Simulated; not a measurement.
# AlGaH4O: single points with varied inputs

Aim: run AlGaH4O under a spread of inputs, and see what each costs and gives.

Program: an electronic-structure code, Gaussian basis. Level of theory: the settings change from run to run. These are calculated values, not measurements.

**1. The relaxed structure**

An earlier PBE0-D4 in a triple-zeta def2 set relaxation fixed the geometry.

SMILES `[AlH2][O][GaH2]`, 7 atoms, charge 0, spin multiplicity 1.

Atoms are counted from 1 here; the program's logs count them from 0.

Bond lengths: Al1–O2 1.675 Å, Al1–H4 1.584 Å, Al1–H5 1.584 Å, O2–Ga3 1.768 Å, Ga3–H6 1.561 Å, Ga3–H7 1.561 Å. Angles: O2–Al1–H4 118.7°, O2–Al1–H5 118.7°, H4–Al1–H5 122.6°, Al1–O2–Ga3 179.9°, O2–Ga3–H6 115.8°, O2–Ga3–H7 115.9°, H6–Ga3–H7 128.3°.

**2. B3LYP5/6-31G***

Input file in.yaml:

```yaml
crystal:
  periodic: [false, false, false]
  atoms:
    - {symbol: Al, position_ang: [-1.411631, 0.052530, -0.931241]}
    - {symbol: O, position_ang: [-0.013233, 0.000721, -0.011125]}
    - {symbol: Ga, position_ang: [1.461117, -0.054566, 0.963222]}
    - {symbol: H, position_ang: [-2.448950, -1.138117, -0.807009]}
    - {symbol: H, position_ang: [-1.644686, 1.290999, -1.890802]}
    - {symbol: H, position_ang: [1.372313, 0.615894, 2.370481]}
    - {symbol: H, position_ang: [2.685069, -0.767461, 0.306474]}
basis:
  gaussian: {orbitals: "6-31G*"}
hamiltonian: {xc: {name: B3LYP5}}
output: {forces: true}
```

Started as:

```
$ dft run in.yaml --threads 2 --pin off --events-out ev --progress --plain --max-ram 4352MiB
```

The program printed (excerpt; [...] marks lines left out):

```text
Functional definition: B3LYP5
  name "B3LYP5"
  cite "Stephens, Devlin, Chabalowski & Frisch, J. Phys. Chem. 98, 11623 (1994) doi:10.1021/j100096a001"
  cite "Becke, Phys. Rev. A 38, 3098 (1988) doi:10.1103/PhysRevA.38.3098"
  cite "Lee, Yang & Parr, Phys. Rev. B 37, 785 (1988) doi:10.1103/PhysRevB.37.785"
  cite "Vosko, Wilk & Nusair, Can. J. Phys. 58, 1200 (1980) doi:10.1139/p80-159"
[...]
730 factors; integrals over basis functions are off by at most 8.1e-4 eV
[...]
mean field -61076.53777383 eV, -2244.5213640239 hartree, gradient 8.0e-5 eV, S^2 0.000000; 0 other end points of the search recorded, 0 dependent functions left out
[...]
reference -61076.53805994 eV, -2244.5213745384 hartree; 28, 28 occupied and 49, 49 virtual orbitals, 730 factors
Total energy: -61076.53805994 eV, -2244.5213745384 hartree
Atom 0 at    -1.411631     0.052530    -0.931241 Å, force    -0.532843     0.020948    -0.349343 eV/Å
Atom 1 at    -0.013233     0.000721    -0.011125 Å, force     0.201483    -0.008422     0.131123 eV/Å
Atom 2 at     1.461117    -0.054566     0.963222 Å, force     0.298988    -0.010995     0.198856 eV/Å
Atom 3 at    -2.448950    -1.138117    -0.807009 Å, force    -0.043330    -0.038428    -0.002461 eV/Å
Atom 4 at    -1.644686     1.290999    -1.890802 Å, force    -0.017810     0.040509    -0.039157 eV/Å
Atom 5 at     1.372313     0.615894     2.370481 Å, force     0.000241     0.046873     0.103887 eV/Å
Atom 6 at     2.685069    -0.767461     0.306474 Å, force     0.093271    -0.050485    -0.042905 eV/Å
Dipole moment:     0.162474    -0.006444     0.107290 e Å
```

Run time: 1.6 s. Hardware: 2 threads of Arm Neoverse V2, shared host.

Largest force 0.637 eV/Å, dipole 0.94 D.

**3. PBEsol/def2-SVPD**

Set apart from the defaults: atoms shaken by 0.08 Å, D4 dispersion.

Input file in.yaml:

```yaml
crystal:
  periodic: [false, false, false]
  atoms:
    - {symbol: Al, position_ang: [-1.448528, -0.053629, -0.973877]}
    - {symbol: O, position_ang: [-0.012086, 0.124008, 0.025911]}
    - {symbol: Ga, position_ang: [1.385380, -0.075572, 0.962671]}
    - {symbol: H, position_ang: [-2.297750, -1.219322, -0.788933]}
    - {symbol: H, position_ang: [-1.589406, 1.286902, -1.972024]}
    - {symbol: H, position_ang: [1.441474, 0.667848, 2.535206]}
    - {symbol: H, position_ang: [2.544279, -0.822050, 0.297032]}
basis:
  gaussian: {orbitals: def2-SVPD}
hamiltonian: {xc: {name: PBEsol}, dispersion: d4}
```

Same command.

The program printed:

```text
Functional definition: PBEsol
  name "PBEsol"
  cite "Perdew et al., Phys. Rev. Lett. 100, 136406 (2008) doi:10.1103/PhysRevLett.100.136406"
  cite "Perdew, Burke & Ernzerhof, Phys. Rev. Lett. 77, 3865 (1996) doi:10.1103/PhysRevLett.77.3865"
  parent pbesol
  exchange = pbesol_x
  correlation = pbesol_c
1085 factors; their error is unknown
mean field evaluation 1: about -60993.6753 eV, gradient 7.6e1 eV
mean field evaluation 2: about -60874.0565 eV, gradient 1.9e2 eV
mean field evaluation 4: about -61003.2435 eV, gradient 2.3e1 eV
mean field evaluation 8: about -61003.7842 eV, gradient 1.6e-1 eV
mean field evaluation 16: about -61003.7347 eV, gradient 5.4e-5 eV
mean field -61003.73472311 eV, -2241.8459012578 hartree, gradient 5.4e-5 eV, S^2 0.000000; 0 other end points of the search recorded, 0 dependent functions left out
reference -61003.73478334 eV, -2241.8459034710 hartree; 28, 28 occupied and 89, 89 virtual orbitals, 1085 factors
Total energy: -61003.77575577 eV, -2241.8474091803 hartree
```

Run time: 1.2 s. Hardware: 2 threads of Arm Neoverse V2, shared host.

**4. PBE0-DH/STO-3G**

Set apart from the defaults: charge -1, multiplicity 2, atoms shaken by 0.03 Å, a grid of angular degree 47, relativity set to scalar.

Input file in.yaml:

```yaml
crystal:
  periodic: [false, false, false]
  atoms:
    - {symbol: Al, position_ang: [-1.394532, 0.026588, -0.947322]}
    - {symbol: O, position_ang: [-0.002352, -0.014298, 0.032839]}
    - {symbol: Ga, position_ang: [1.460317, -0.082642, 0.954331]}
    - {symbol: H, position_ang: [-2.405331, -1.122591, -0.833378]}
    - {symbol: H, position_ang: [-1.684639, 1.322556, -1.865820]}
    - {symbol: H, position_ang: [1.400130, 0.591750, 2.387395]}
    - {symbol: H, position_ang: [2.670869, -0.806002, 0.351589]}
basis:
  gaussian: {orbitals: STO-3G, final_grid: {core_spheres: 20, valence_spheres: 16, degree: 47}}
total_charge: -1
magnetization: {spin_polarized: true, initial_magnetization: 1}
hamiltonian: {xc: {name: PBE0-DH}, pseudopotentials: {relativity: scalar}}
output: {forces: true}
```

Launched as before.

The program printed (excerpt; [...] marks lines left out):

```text
Functional definition: PBE0-DH
  name "PBE0-DH"
  cite "Brémond & Adamo, J. Chem. Phys. 135, 024106 (2011) doi:10.1063/1.3604569"
  cite "Perdew, Burke & Ernzerhof, Phys. Rev. Lett. 77, 3865 (1996) doi:10.1103/PhysRevLett.77.3865"
[...]
399 factors; integrals over basis functions are off by at most 6.3e-5 eV
[...]
mean field -60756.14056761 eV, -2232.7469838684 hartree, gradient 6.7e-6 eV, S^2 0.885194; 2 other end points of the search recorded, 0 dependent functions left out
15 core orbitals not correlated: weight in the atoms' cores, before any rotation towards them, 0.999 or more for the frozen orbitals, at most 0.000 for the correlated occupied ones
reference -60756.14058126 eV, -2232.7469843701 hartree; 14, 13 occupied and 7, 8 virtual orbitals, 399 factors
second order -6.50782144 eV of doubles, -0.00000000 eV of singles
[...]
Total energy: -60756.95405894 eV, -2232.7768791235 hartree
Relativity: scalar
Atom 0 at    -1.394532     0.026588    -0.947322 Å, force     2.718858     1.019557     1.504262 eV/Å
Atom 1 at    -0.002352    -0.014298     0.032839 Å, force    -0.167460    -0.009417    -0.196753 eV/Å
Atom 2 at     1.460317    -0.082642     0.954331 Å, force    -0.311020    -0.020828    -0.283897 eV/Å
Atom 3 at    -2.405331    -1.122591    -0.833378 Å, force     0.430373     0.665754    -0.228770 eV/Å
Atom 4 at    -1.684639     1.322556    -1.865820 Å, force     0.273889    -1.801311     1.139845 eV/Å
Atom 5 at     1.400130     0.591750     2.387395 Å, force    -0.100023    -1.449122    -3.196994 eV/Å
Atom 6 at     2.670869    -0.806002     0.351589 Å, force    -2.844616     1.595368     1.262306 eV/Å
Dipole moment:    -0.544961    -0.023589    -0.392350 e Å
```

Run time: 7.5 s. Hardware: 2 threads of Arm Neoverse V2, shared host.

Largest force 3.512 eV/Å, ⟨S²⟩ 0.885. The spin excess of 0.14 shows a contaminated determinant.

**5. PBE-QIDH/def2-mTZVP**

Options: atoms shaken by 0.08 Å.

Input file in.yaml:

```yaml
crystal:
  periodic: [false, false, false]
  atoms:
    - {symbol: Al, position_ang: [-1.440899, 0.058990, -0.828117]}
    - {symbol: O, position_ang: [0.031247, 0.088276, -0.052667]}
    - {symbol: Ga, position_ang: [1.438373, -0.203658, 0.966869]}
    - {symbol: H, position_ang: [-2.569481, -1.107263, -0.913963]}
    - {symbol: H, position_ang: [-1.545460, 1.343935, -1.906835]}
    - {symbol: H, position_ang: [1.252605, 0.514040, 2.444978]}
    - {symbol: H, position_ang: [2.694036, -0.750557, 0.285673]}
basis:
  gaussian: {orbitals: def2-mTZVP}
hamiltonian: {xc: {name: PBE-QIDH}}
output: {forces: true}
```

The command is unchanged.

The program printed (excerpt; [...] marks lines left out):

```text
Functional definition: PBE-QIDH
  name "PBE-QIDH"
  cite "Brémond, Sancho-García, Pérez-Jiménez & Adamo, J. Chem. Phys. 141, 031101 (2014) doi:10.1063/1.4890314"
  cite "Perdew, Burke & Ernzerhof, Phys. Rev. Lett. 77, 3865 (1996) doi:10.1103/PhysRevLett.77.3865"
[...]
879 factors; integrals over basis functions are off by at most 5.8e-4 eV
[...]
mean field -61059.18218223 eV, -2243.8835577966 hartree, gradient 5.2e-6 eV, S^2 0.000000; 0 other end points of the search recorded, 0 dependent functions left out
15 core orbitals not correlated: weight in the atoms' cores, before any rotation towards them, 1.000 or more for the frozen orbitals, at most 0.000 for the correlated occupied ones
reference -61059.18219671 eV, -2243.8835583288 hartree; 13, 13 occupied and 66, 66 virtual orbitals, 879 factors
second order -13.74592843 eV of doubles, -0.00000000 eV of singles
[...]
Total energy: -61063.76417285 eV, -2244.0519428462 hartree
Atom 0 at    -1.440899     0.058990    -0.828117 Å, force    -0.532218     0.822310    -1.728270 eV/Å
Atom 1 at     0.031247     0.088276    -0.052667 Å, force     0.013897    -0.534590     0.363106 eV/Å
Atom 2 at     1.438373    -0.203658     0.966869 Å, force    -0.346104     1.284862     1.184379 eV/Å
Atom 3 at    -2.569481    -1.107263    -0.913963 Å, force     0.491732     0.334788     0.381353 eV/Å
Atom 4 at    -1.545460     1.343935    -1.906835 Å, force    -0.162832    -0.814480     0.802215 eV/Å
Atom 5 at     1.252605     0.514040     2.444978 Å, force     0.232581    -0.741217    -0.928007 eV/Å
Atom 6 at     2.694036    -0.750557     0.285673 Å, force     0.302944    -0.351673    -0.074777 eV/Å
Dipole moment:     0.144658    -0.228881     0.274413 e Å
```

It took 4.1 s on 2 threads of Arm Neoverse V2, shared host.

Largest force 1.987 eV/Å, dipole 1.85 D.

**6. B3LYP5/6-31G***

This run has charge +1, multiplicity 2, restricted open-shell orbitals, atoms shaken by 0.15 Å, finite nuclei, the search for lower states set to off.

Input file in.yaml:

```yaml
crystal:
  periodic: [false, false, false]
  atoms:
    - {symbol: Al, position_ang: [-1.476305, -0.181331, -0.808699]}
    - {symbol: O, position_ang: [-0.219345, -0.036629, -0.049438]}
    - {symbol: Ga, position_ang: [1.541783, -0.258980, 0.778396]}
    - {symbol: H, position_ang: [-2.788765, -1.258864, -1.032911]}
    - {symbol: H, position_ang: [-1.684807, 1.262367, -1.905912]}
    - {symbol: H, position_ang: [1.357502, 0.612351, 2.493820]}
    - {symbol: H, position_ang: [2.661617, -0.935766, 0.455724]}
basis:
  gaussian: {orbitals: "6-31G*", nuclear_model: gaussian}
total_charge: 1
magnetization: {spin_polarized: false, initial_magnetization: 1}
hamiltonian: {xc: {name: B3LYP5}}
scf: {lower_state_search: off}
output: {forces: true}
```

Launched as before.

The program printed (excerpt; [...] marks lines left out):

```text
Functional definition: B3LYP5
  name "B3LYP5"
  cite "Stephens, Devlin, Chabalowski & Frisch, J. Phys. Chem. 98, 11623 (1994) doi:10.1021/j100096a001"
  cite "Becke, Phys. Rev. A 38, 3098 (1988) doi:10.1103/PhysRevA.38.3098"
  cite "Lee, Yang & Parr, Phys. Rev. B 37, 785 (1988) doi:10.1103/PhysRevB.37.785"
  cite "Vosko, Wilk & Nusair, Can. J. Phys. 58, 1200 (1980) doi:10.1139/p80-159"
[...]
729 factors; integrals over basis functions are off by at most 7.9e-4 eV
[...]
mean field -61064.33893281 eV, -2244.0730648852 hartree, gradient 9.3e-6 eV, S^2 0.750000; 0 other end points of the search recorded, 0 dependent functions left out
[...]
reference -61064.33920794 eV, -2244.0730749962 hartree; 28, 27 occupied and 49, 50 virtual orbitals, 729 factors
Total energy: -61064.33920794 eV, -2244.0730749962 hartree
Atom 0 at    -1.476305    -0.181331    -0.808699 Å, force    -9.492431    -1.271314    -5.522999 eV/Å
Atom 1 at    -0.219345    -0.036629    -0.049438 Å, force    10.015307     0.634820     5.384821 eV/Å
Atom 2 at     1.541783    -0.258980     0.778396 Å, force    -5.223308     3.744119     3.571543 eV/Å
Atom 3 at    -2.788765    -1.258864    -1.032911 Å, force     0.895097     0.864283     0.138614 eV/Å
Atom 4 at    -1.684807     1.262367    -1.905912 Å, force     0.005685    -0.531672     0.294728 eV/Å
Atom 5 at     1.357502     0.612351     2.493820 Å, force     0.068251    -0.995687    -2.106147 eV/Å
Atom 6 at     2.661617    -0.935766     0.455724 Å, force     3.731399    -2.444549    -1.760560 eV/Å
Dipole moment:    -0.697462    -0.018438    -0.645561 e Å
Checks for a lower state left out: stability, starts, cluster_reference, orbital_swaps, neighbouring_geometries, increment
```

Wall time 2.4 s (2 threads of Arm Neoverse V2, shared host).

Largest force 11.389 eV/Å.

(Part 1 of 2 ends here.)
